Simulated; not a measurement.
# C2H5AlSi: one molecule under many settings

Aim: run C2H5AlSi under a spread of inputs, and see what each costs and gives.

The runs use an electronic-structure code, Gaussian basis; the settings change from run to run.

## 1. The geometry

The structure was relaxed beforehand with PBE0-D4 in a triple-zeta def2 set.

9 atoms, charge 0, spin multiplicity 1.

Atoms are counted from 1 here; the program's logs count them from 0.

Bond lengths: C1–C2 1.335 Å, C1–H5 1.091 Å, C1–H6 1.090 Å, C2–Al3 1.931 Å, C2–Si4 1.894 Å, Al3–Si4 2.353 Å, Al3–H7 1.584 Å, Si4–H8 1.492 Å, Si4–H9 1.493 Å. Angles: C2–C1–H5 122.8°, C2–C1–H6 122.2°, H5–C1–H6 115.0°, C1–C2–Al3 137.8°, C1–C2–Si4 134.3°, Al3–C2–Si4 75.9°, C2–Al3–Si4 51.3°, C2–Al3–H7 143.3°, Si4–Al3–H7 164.7°, C2–Si4–Al3 52.8°, C2–Si4–H8 110.3°, C2–Si4–H9 120.9°, Al3–Si4–H8 113.5°, Al3–Si4–H9 135.5°, H8–Si4–H9 109.3°.

## 2. LC-wPBE/cc-pVTZ

Options: unrestricted orbitals.

in.yaml reads:

```yaml
crystal:
  periodic: [false, false, false]
  atoms:
    - {symbol: C, position_ang: [-0.727774, 1.206697, -0.847547]}
    - {symbol: C, position_ang: [-0.171868, 0.065015, -0.434044]}
    - {symbol: Al, position_ang: [1.589869, -0.721560, -0.351680]}
    - {symbol: Si, position_ang: [-0.169658, -0.889203, 1.201451]}
    - {symbol: H, position_ang: [-1.505835, 1.723745, -0.283191]}
    - {symbol: H, position_ang: [-0.435272, 1.690225, -1.779357]}
    - {symbol: H, position_ang: [2.997864, -0.762182, -1.075527]}
    - {symbol: H, position_ang: [-0.963374, -2.145221, 1.068223]}
    - {symbol: H, position_ang: [-0.525353, -0.213815, 2.484473]}
basis:
  gaussian: {orbitals: cc-pVTZ}
magnetization: {spin_polarized: true, initial_magnetization: 0}
hamiltonian: {xc: {name: LC-wPBE}}
output: {forces: true}
```

On the command line:

```bash
dft run in.yaml --threads 2 --pin off --events-out ev --progress --plain --max-ram 4352MiB
```

The program printed, cut to the lines that bear on the results:

```text
Functional definition: LC-wPBE
  name "LC-wPBE"
  cite "Vydrov & Scuseria, J. Chem. Phys. 125, 234109 (2006) doi:10.1063/1.2409292"
  cite "Heyd & Scuseria, J. Chem. Phys. 120, 7274 (2004) doi:10.1063/1.1668634"
  cite "Ernzerhof & Perdew, J. Chem. Phys. 109, 3313 (1998) doi:10.1063/1.476928"
  cite "Perdew, Burke & Ernzerhof, Phys. Rev. Lett. 77, 3865 (1996) doi:10.1103/PhysRevLett.77.3865"
  parent pbe
[...]
1176 factors; their error is unknown
416 factors; integrals over basis functions are off by at most 3.6e-5 eV
[...]
mean field -16621.97918698 eV, -610.8464683395 hartree, gradient 2.7e-5 eV, S^2 0.000000; 1 other end points of the search recorded, 0 dependent functions left out
[...]
reference -16621.97918699 eV, -610.8464683398 hartree; 22, 22 occupied and 176, 176 virtual orbitals, 1176 factors
Total energy: -16621.97918699 eV, -610.8464683398 hartree
Atom 0 at    -0.727774     1.206697    -0.847547 Å, force     0.138045    -0.298454     0.116186 eV/Å
Atom 1 at    -0.171868     0.065015    -0.434044 Å, force    -0.160962     0.427371    -0.157770 eV/Å
Atom 2 at     1.589869    -0.721560    -0.351680 Å, force    -0.073598     0.024658     0.071733 eV/Å
Atom 3 at    -0.169658    -0.889203     1.201451 Å, force     0.103048    -0.074471    -0.039694 eV/Å
Atom 4 at    -1.505835     1.723745    -0.283191 Å, force     0.033179    -0.066667    -0.040286 eV/Å
Atom 5 at    -0.435272     1.690225    -1.779357 Å, force     0.001830    -0.036424     0.057334 eV/Å
Atom 6 at     2.997864    -0.762182    -1.075527 Å, force    -0.100605    -0.018877     0.062140 eV/Å
Atom 7 at    -0.963374    -2.145221     1.068223 Å, force     0.018653     0.061257     0.007988 eV/Å
Atom 8 at    -0.525353    -0.213815     2.484473 Å, force     0.040409    -0.018394    -0.077631 eV/Å
Dipole moment:     0.161942     0.105438    -0.144890 e Å
```

Run time: 11 s. Hardware: 2 threads of Arm Neoverse V1, shared host.

Largest force 0.483 eV/Å, dipole 1.16 D, ⟨S²⟩ 0.000.

## 3. r2SCAN0/def2-mTZVPP

Options: D4 dispersion.

in.yaml: that of step 2 with these lines changed.

```diff
@@ -13,5 +13,4 @@
 basis:
-  gaussian: {orbitals: cc-pVTZ}
-magnetization: {spin_polarized: true, initial_magnetization: 0}
-hamiltonian: {xc: {name: LC-wPBE}}
+  gaussian: {orbitals: def2-mTZVPP}
+hamiltonian: {xc: {name: r2SCAN0}, dispersion: d4}
 output: {forces: true}
```

Launched as before.

The program printed, cut to the lines that bear on the results:

```text
Functional definition: r2SCAN0
  name "r2SCAN0"
  cite "Bursch, Neugebauer, Ehlert & Grimme, J. Chem. Phys. 156, 134105 (2022) doi:10.1063/5.0086040"
  cite "Furness, Kaplan, Ning, Perdew & Sun, J. Phys. Chem. Lett. 11, 8208 (2020) doi:10.1021/acs.jpclett.0c02405"
  cite "Furness, Kaplan, Ning, Perdew & Sun, J. Phys. Chem. Lett. 11, 9248 (2020) doi:10.1021/acs.jpclett.0c03077"
  parent r2scan
[...]
1037 factors; integrals over basis functions are off by at most 1.1e-3 eV
[...]
mean field -16624.89976517 eV, -610.9537976081 hartree, gradient 5.9e-5 eV, S^2 0.000000; 0 other end points of the search recorded, 0 dependent functions left out
[...]
reference -16624.89977690 eV, -610.9537980391 hartree; 22, 22 occupied and 90, 90 virtual orbitals, 1037 factors
Total energy: -16624.95578404 eV, -610.9558562638 hartree
Atom 0 at    -0.727774     1.206697    -0.847547 Å, force    -0.012521    -0.009421     0.028535 eV/Å
Atom 1 at    -0.171868     0.065015    -0.434044 Å, force    -0.003345     0.122662    -0.055527 eV/Å
Atom 2 at     1.589869    -0.721560    -0.351680 Å, force     0.079141     0.008394    -0.073268 eV/Å
Atom 3 at    -0.169658    -0.889203     1.201451 Å, force    -0.153440    -0.041723     0.103177 eV/Å
Atom 4 at    -1.505835     1.723745    -0.283191 Å, force     0.092110    -0.072733    -0.071574 eV/Å
Atom 5 at    -0.435272     1.690225    -1.779357 Å, force    -0.030449    -0.068026     0.117083 eV/Å
Atom 6 at     2.997864    -0.762182    -1.075527 Å, force    -0.084988     0.003675     0.048767 eV/Å
Atom 7 at    -0.963374    -2.145221     1.068223 Å, force     0.070283     0.114678     0.016101 eV/Å
Atom 8 at    -0.525353    -0.213815     2.484473 Å, force     0.043209    -0.057505    -0.113294 eV/Å
Dipole moment:     0.151260     0.118907    -0.125549 e Å
```

Run time: 4.4 s. Hardware: 2 threads of Arm Neoverse V1, shared host.

Largest force 0.190 eV/Å, dipole 1.10 D.

## 4. r2SCANh/def2-TZVPP

Set apart from the defaults: high accuracy.

in.yaml: that of step 3 with these lines changed.

```diff
@@ -13,4 +13,5 @@
 basis:
-  gaussian: {orbitals: def2-mTZVPP}
-hamiltonian: {xc: {name: r2SCAN0}, dispersion: d4}
+  gaussian: {orbitals: def2-TZVPP}
+hamiltonian: {xc: {name: r2SCANh}}
+accuracy: high
 output: {forces: true}
```

The command is unchanged.

The program printed, cut to the lines that bear on the results:

```text
Functional definition: r2SCANh
  name "r2SCANh"
  cite "Bursch, Neugebauer, Ehlert & Grimme, J. Chem. Phys. 156, 134105 (2022) doi:10.1063/5.0086040"
  cite "Furness, Kaplan, Ning, Perdew & Sun, J. Phys. Chem. Lett. 11, 8208 (2020) doi:10.1021/acs.jpclett.0c02405"
  cite "Furness, Kaplan, Ning, Perdew & Sun, J. Phys. Chem. Lett. 11, 9248 (2020) doi:10.1021/acs.jpclett.0c03077"
  parent r2scan
[...]
3689 factors; integrals over basis functions are off by at most 1.8e-8 eV
[...]
mean field -16625.60169190 eV, -610.9795929399 hartree, gradient 5.6e-8 eV, S^2 0.000000; 0 other end points of the search recorded, 0 dependent functions left out
[...]
reference -16625.60169283 eV, -610.9795929740 hartree; 22, 22 occupied and 194, 194 virtual orbitals, 3689 factors
Total energy: -16625.60169283 eV, -610.9795929740 hartree
Atom 0 at    -0.727774     1.206697    -0.847547 Å, force    -0.053920     0.107468    -0.034545 eV/Å
Atom 1 at    -0.171868     0.065015    -0.434044 Å, force     0.069319    -0.092955     0.017724 eV/Å
Atom 2 at     1.589869    -0.721560    -0.351680 Å, force     0.000477     0.012948    -0.020399 eV/Å
Atom 3 at    -0.169658    -0.889203     1.201451 Å, force    -0.028637    -0.003843     0.020594 eV/Å
Atom 4 at    -1.505835     1.723745    -0.283191 Å, force     0.054965    -0.018691    -0.030245 eV/Å
Atom 5 at    -0.435272     1.690225    -1.779357 Å, force    -0.027526    -0.030501     0.057048 eV/Å
Atom 6 at     2.997864    -0.762182    -1.075527 Å, force    -0.045716     0.005019     0.025256 eV/Å
Atom 7 at    -0.963374    -2.145221     1.068223 Å, force     0.029628     0.047723     0.005565 eV/Å
Atom 8 at    -0.525353    -0.213815     2.484473 Å, force     0.001410    -0.027167    -0.040996 eV/Å
Dipole moment:     0.132599     0.114171    -0.140466 e Å
```

It took 34 s on 2 threads of Arm Neoverse V1, shared host; peak memory 1.3 GiB.

Largest force 0.125 eV/Å, dipole 1.08 D.

## 5. CAM-B3LYP/ANO-RCC-VTZP

Options: D3(BJ) with three-body dispersion.

in.yaml: that of step 4 with these lines changed.

```diff
@@ -13,5 +13,3 @@
 basis:
-  gaussian: {orbitals: def2-TZVPP}
-hamiltonian: {xc: {name: r2SCANh}}
-accuracy: high
-output: {forces: true}
+  gaussian: {orbitals: ANO-RCC-VTZP}
+hamiltonian: {xc: {name: CAM-B3LYP}, dispersion: d3bjatm}
```

The command is unchanged.

The program printed, cut to the lines that bear on the results:

```text
Functional definition: CAM-B3LYP
  name "CAM-B3LYP"
  cite "Yanai, Tew & Handy, Chem. Phys. Lett. 393, 51 (2004) doi:10.1016/j.cplett.2004.06.011"
  cite "Iikura, Tsuneda, Yanai & Hirao, J. Chem. Phys. 115, 3540 (2001) doi:10.1063/1.1383587"
  cite "Becke, Phys. Rev. A 38, 3098 (1988) doi:10.1103/PhysRevA.38.3098"
  cite "Lee, Yang & Parr, Phys. Rev. B 37, 785 (1988) doi:10.1103/PhysRevB.37.785"
  cite "Vosko, Wilk & Nusair, Can. J. Phys. 58, 1200 (1980) doi:10.1139/p80-159"
[...]
  # Exact exchange under (alpha + beta erf(omega r))/r, Becke's under what is left of 1/r.
[...]
1445 factors; their error is unknown
447 factors; integrals over basis functions are off by at most 2.1e-5 eV
[...]
mean field -16657.13627815 eV, -612.1384676096 hartree, gradient 3.5e-5 eV, S^2 0.000000; 0 other end points of the search recorded, 0 dependent functions left out
reference -16657.13643760 eV, -612.1384734691 hartree; 22, 22 occupied and 176, 176 virtual orbitals, 1445 factors
Total energy: -16657.31307660 eV, -612.1449648327 hartree
Relativity: scalar
```

Wall time 10 s (2 threads of Arm Neoverse V1, shared host); peak memory 0.54 GiB.

## 6. B2GP-PLYP/6-31++G**

Options: charge -1, multiplicity 2.

in.yaml: that of step 5 with these lines changed.

```diff
@@ -13,3 +13,5 @@
 basis:
-  gaussian: {orbitals: ANO-RCC-VTZP}
-hamiltonian: {xc: {name: CAM-B3LYP}, dispersion: d3bjatm}
+  gaussian: {orbitals: "6-31++G**"}
+total_charge: -1
+magnetization: {spin_polarized: true, initial_magnetization: 1}
+hamiltonian: {xc: {name: B2GP-PLYP}}
```

Same command.

The program printed, cut to the lines that bear on the results:

```text
Functional definition: B2GP-PLYP
  name "B2GP-PLYP"
  cite "Karton, Tarnopolsky, Lamère, Schatz & Martin, J. Phys. Chem. A 112, 12868 (2008) doi:10.1021/jp801805p"
  cite "Becke, Phys. Rev. A 38, 3098 (1988) doi:10.1103/PhysRevA.38.3098"
  cite "Lee, Yang & Parr, Phys. Rev. B 37, 785 (1988) doi:10.1103/PhysRevB.37.785"
[...]
993 factors; integrals over basis functions are off by at most 1.2e-3 eV
[...]
mean field -16609.81807616 eV, -610.3995557599 hartree, gradient 6.7e-6 eV, S^2 0.799829; 4 other end points of the search recorded, 0 dependent functions left out
12 core orbitals not correlated: weight in the atoms' cores, before any rotation towards them, 1.000 or more for the frozen orbitals, at most 0.000 for the correlated occupied ones
reference -16609.81821432 eV, -610.3995608372 hartree; 11, 10 occupied and 91, 92 virtual orbitals, 993 factors
second order -13.96029609 eV of doubles, -0.00000000 eV of singles
Total energy: -16614.84392091 eV, -610.5842521479 hartree
```

Run time: 9 s. Hardware: 2 threads of Arm Neoverse V1, shared host.

⟨S²⟩ 0.800.

## 7. B97M-V/aug-cc-pVTZ

in.yaml: that of step 6 with these lines changed.

```diff
@@ -13,5 +13,4 @@
 basis:
-  gaussian: {orbitals: "6-31++G**"}
-total_charge: -1
-magnetization: {spin_polarized: true, initial_magnetization: 1}
-hamiltonian: {xc: {name: B2GP-PLYP}}
+  gaussian: {orbitals: aug-cc-pVTZ}
+hamiltonian: {xc: {name: B97M-V}}
+output: {forces: true}
```

The command is unchanged.

The program printed, cut to the lines that bear on the results:

```text
Functional definition: B97M-V
  name "B97M-V"
  cite "Mardirossian & Head-Gordon, J. Chem. Phys. 142, 074111 (2015) doi:10.1063/1.4907719"
  cite "Becke, J. Chem. Phys. 107, 8554 (1997) doi:10.1063/1.475007"
  cite "Vydrov & Van Voorhis, J. Chem. Phys. 133, 244103 (2010) doi:10.1063/1.3521275"
  # Of w^i u^j: cxij and so on, Table III.
[...]
  gx(w, u) = cx00 + cx01*u + cx02*u^2 + (cx10 + cx11*u)*w
  gss(w, u) = css00 + css02*u^2 + css10*w + (css32*w^3 + css42*w^4)*u^2
  gos(w, u) = cos00 + cos01*u + cos03*u^3 + cos10*w + cos32*w^3*u^2
[...]
      + integral(e_c_pw_mod_opposite_spin*gos(b97_w_opposite, b97_u_opposite)) + vv10(b, c)
1400 factors; their error is unknown
[...]
mean field -16625.42328496 eV, -610.9730366057 hartree, gradient 8.8e-5 eV, S^2 0.000000; 0 other end points of the search recorded, 0 dependent functions left out
[...]
Total energy: -16625.42340340 eV, -610.9730409582 hartree
Atom 0 at    -0.727774     1.206697    -0.847547 Å, force    -0.098460     0.144939    -0.042777 eV/Å
Atom 1 at    -0.171868     0.065015    -0.434044 Å, force     0.057060    -0.014765    -0.068590 eV/Å
Atom 2 at     1.589869    -0.721560    -0.351680 Å, force    -0.022637    -0.020822     0.008895 eV/Å
Atom 3 at    -0.169658    -0.889203     1.201451 Å, force     0.094999     0.044996    -0.050431 eV/Å
Atom 4 at    -1.505835     1.723745    -0.283191 Å, force     0.151783    -0.056733    -0.116719 eV/Å
Atom 5 at    -0.435272     1.690225    -1.779357 Å, force    -0.077301    -0.074849     0.186717 eV/Å
Atom 6 at     2.997864    -0.762182    -1.075527 Å, force    -0.032607     0.010927     0.015890 eV/Å
Atom 7 at    -0.963374    -2.145221     1.068223 Å, force    -0.027647    -0.038299     0.008972 eV/Å
Atom 8 at    -0.525353    -0.213815     2.484473 Å, force    -0.045191     0.004606     0.058044 eV/Å
Dipole moment:     0.131983     0.113829    -0.149163 e Å
```

It took 29 s on 2 threads of Arm Neoverse V1, shared host; peak memory 0.55 GiB.

Largest force 0.216 eV/Å, dipole 1.10 D.

## 8. CCSD/def2-TZVPD

Set apart from the defaults: coordinates scaled by 0.92, finite nuclei, correlated electrons set to outside_noble_gas.

in.yaml reads:

```yaml
crystal:
  periodic: [false, false, false]
  atoms:
    - {symbol: C, position_ang: [-0.669552, 1.110161, -0.779743]}
    - {symbol: C, position_ang: [-0.158119, 0.059813, -0.399321]}
    - {symbol: Al, position_ang: [1.462679, -0.663835, -0.323546]}
    - {symbol: Si, position_ang: [-0.156085, -0.818067, 1.105335]}
    - {symbol: H, position_ang: [-1.385368, 1.585845, -0.260536]}
    - {symbol: H, position_ang: [-0.400450, 1.555007, -1.637009]}
    - {symbol: H, position_ang: [2.758035, -0.701207, -0.989485]}
    - {symbol: H, position_ang: [-0.886304, -1.973603, 0.982765]}
    - {symbol: H, position_ang: [-0.483325, -0.196710, 2.285715]}
basis:
  gaussian: {orbitals: def2-TZVPD, nuclear_model: gaussian}
hamiltonian: {xc: {name: HF}}
correlation: {method: ccsd, electrons: outside_noble_gas}
```

The command is unchanged.

The program printed, cut to the lines that bear on the results:

```text
Functional definition: HF
  name "HF"
  cite "Fock, Z. Phys. 61, 126 (1930) doi:10.1007/BF01340294"
  parent pbe
[...]
1369 factors; integrals over basis functions are off by at most 9.3e-4 eV
[...]
mean field -16582.02402854 eV, -609.3781433491 hartree, gradient 3.6e-6 eV, S^2 0.000000; 0 other end points of the search recorded, 0 dependent functions left out
12 core orbitals not correlated: weight in the atoms' cores, before any rotation towards them, 1.000 or more for the frozen orbitals, at most 0.000 for the correlated occupied ones
reference -16582.02402854 eV, -609.3781433491 hartree; 10, 10 occupied and 183, 183 virtual orbitals, 1369 factors
second order -13.44141341 eV of doubles, -0.00000000 eV of singles
cycle   1  -14.16092962 eV  change   -7.2e-1 eV  update   9.2e-2
[...]
cycle  12  -14.66769666 eV  change   -4.3e-6 eV  update   6.7e-6
Total energy: -16596.69172520 eV, -609.9171712594 hartree
```

It took 32 s on 2 threads of Arm Neoverse V1, shared host; peak memory 2.5 GiB.

T1 0.014.

## 9. B2PLYP/def2-mTZVP

in.yaml reads:

```yaml
crystal:
  periodic: [false, false, false]
  atoms:
    - {symbol: C, position_ang: [-0.727774, 1.206697, -0.847547]}
    - {symbol: C, position_ang: [-0.171868, 0.065015, -0.434044]}
    - {symbol: Al, position_ang: [1.589869, -0.721560, -0.351680]}
    - {symbol: Si, position_ang: [-0.169658, -0.889203, 1.201451]}
    - {symbol: H, position_ang: [-1.505835, 1.723745, -0.283191]}
    - {symbol: H, position_ang: [-0.435272, 1.690225, -1.779357]}
    - {symbol: H, position_ang: [2.997864, -0.762182, -1.075527]}
    - {symbol: H, position_ang: [-0.963374, -2.145221, 1.068223]}
    - {symbol: H, position_ang: [-0.525353, -0.213815, 2.484473]}
basis:
  gaussian: {orbitals: def2-mTZVP}
hamiltonian: {xc: {name: B2PLYP}}
output: {forces: true}
```

Same command.

The program printed, cut to the lines that bear on the results:

```text
Functional definition: B2PLYP
  name "B2PLYP"
  cite "Grimme, J. Chem. Phys. 124, 034108 (2006) doi:10.1063/1.2148954"
  cite "Becke, Phys. Rev. A 38, 3098 (1988) doi:10.1103/PhysRevA.38.3098"
  cite "Lee, Yang & Parr, Phys. Rev. B 37, 785 (1988) doi:10.1103/PhysRevB.37.785"
[...]
906 factors; integrals over basis functions are off by at most 1.0e-3 eV
[...]
mean field -16614.72369245 eV, -610.5798338334 hartree, gradient 4.5e-6 eV, S^2 0.000000; 0 other end points of the search recorded, 0 dependent functions left out
12 core orbitals not correlated: weight in the atoms' cores, before any rotation towards them, 1.000 or more for the frozen orbitals, at most 0.000 for the correlated occupied ones
reference -16614.72387957 eV, -610.5798407097 hartree; 10, 10 occupied and 75, 75 virtual orbitals, 906 factors
second order -13.59913911 eV of doubles, -0.00000000 eV of singles
[...]
Total energy: -16618.39564713 eV, -610.7147756787 hartree
Atom 0 at    -0.727774     1.206697    -0.847547 Å, force    -0.131472     0.295430    -0.076418 eV/Å
Atom 1 at    -0.171868     0.065015    -0.434044 Å, force     0.084726    -0.108801    -0.033032 eV/Å
Atom 2 at     1.589869    -0.721560    -0.351680 Å, force     0.214701    -0.041981    -0.131050 eV/Å
Atom 3 at    -0.169658    -0.889203     1.201451 Å, force    -0.196716    -0.161224     0.258692 eV/Å
Atom 4 at    -1.505835     1.723745    -0.283191 Å, force     0.029212    -0.024192    -0.076775 eV/Å
Atom 5 at    -0.435272     1.690225    -1.779357 Å, force    -0.047840    -0.027191     0.076586 eV/Å
Atom 6 at     2.997864    -0.762182    -1.075527 Å, force    -0.023609     0.005484     0.026731 eV/Å
Atom 7 at    -0.963374    -2.145221     1.068223 Å, force     0.042127     0.087621     0.030090 eV/Å
Atom 8 at    -0.525353    -0.213815     2.484473 Å, force     0.028872    -0.025147    -0.074821 eV/Å
Dipole moment:     0.162230     0.116144    -0.111946 e Å
```

It took 6 s on 2 threads of Arm Neoverse V1, shared host.

Largest force 0.363 eV/Å, dipole 1.10 D.

## 10. PBEsol/def2-SVP

Options: D3(BJ) with three-body dispersion.

in.yaml: that of step 9 with these lines changed.

```diff
@@ -13,4 +13,3 @@
 basis:
-  gaussian: {orbitals: def2-mTZVP}
-hamiltonian: {xc: {name: B2PLYP}}
-output: {forces: true}
+  gaussian: {orbitals: def2-SVP}
+hamiltonian: {xc: {name: PBEsol}, dispersion: d3bjatm}
```

Same command.

The program printed:

```text
Functional definition: PBEsol
  name "PBEsol"
  cite "Perdew et al., Phys. Rev. Lett. 100, 136406 (2008) doi:10.1103/PhysRevLett.100.136406"
  cite "Perdew, Burke & Ernzerhof, Phys. Rev. Lett. 77, 3865 (1996) doi:10.1103/PhysRevLett.77.3865"
  parent pbesol
  exchange = pbesol_x
  correlation = pbesol_c
995 factors; their error is unknown
mean field evaluation 1: about -16561.6923 eV, gradient 6.2e1 eV
mean field evaluation 2: about -16436.1682 eV, gradient 1.8e2 eV
mean field evaluation 4: about -16570.4582 eV, gradient 2.7e1 eV
mean field evaluation 8: about -16573.1441 eV, gradient 1.2e-1 eV
mean field evaluation 16: about -16573.0788 eV, gradient 9.7e-5 eV
mean field -16573.07875662 eV, -609.0494106697 hartree, gradient 3.4e-5 eV, S^2 0.000000; 0 other end points of the search recorded, 0 dependent functions left out
reference -16573.07879568 eV, -609.0494121049 hartree; 22, 22 occupied and 67, 67 virtual orbitals, 995 factors
Total energy: -16573.16483842 eV, -609.0525741174 hartree
```

It took 1.2 s on 2 threads of Arm Neoverse V1, shared host.

## 11. The runs in one table

```csv
level,charge,multiplicity,geometry,functions,energy (eV),time
LC-wPBE/cc-pVTZ,0,1,relaxed,198,-16621.979,11 s
r2SCAN0/def2-mTZVPP,0,1,relaxed,112,-16624.956,4.4 s
r2SCANh/def2-TZVPP,0,1,relaxed,216,-16625.602,34 s
CAM-B3LYP/ANO-RCC-VTZP,0,1,relaxed,198,-16657.313,10 s
B2GP-PLYP/6-31++G**,-1,2,relaxed,114,-16614.844,9 s
B97M-V/aug-cc-pVTZ,0,1,relaxed,307,-16625.423,29 s
CCSD/def2-TZVPD,0,1,scaled,205,-16596.692,32 s
B2PLYP/def2-mTZVP,0,1,relaxed,97,-16618.396,6 s
PBEsol/def2-SVP,0,1,relaxed,89,-16573.165,1.2 s
```

## 12. Results

| quantity | value |
| --- | --- |
| runs | 9 |
| quickest | PBEsol/def2-SVP, 1.2 s |
| slowest | r2SCANh/def2-TZVPP, 34 s |
| spread of total energies, same state and geometry | 84.1 eV |
| dipole, same state and geometry | 1.08 to 1.16 D |

What this shows: Run time spans a factor of 27, from PBEsol/def2-SVP to r2SCANh/def2-TZVPP. The jobs differ in tasks and options as well as level. Total energies at one charge and spin differ by 84 eV between levels, so only differences within one level mean anything. Some of these runs are scalar-relativistic and others not, which shifts the totals of all-electron atoms past neon by eV; core potentials, where a basis has them, take the core out of the total altogether. At the PBE0-D4/def2-TZVP geometry and in the same state, runs without warnings or point charges leave forces up to 0.48 eV/Å (LC-wPBE/cc-pVTZ). At that geometry and state the dipole changes by 8 % between the lowest and highest value.
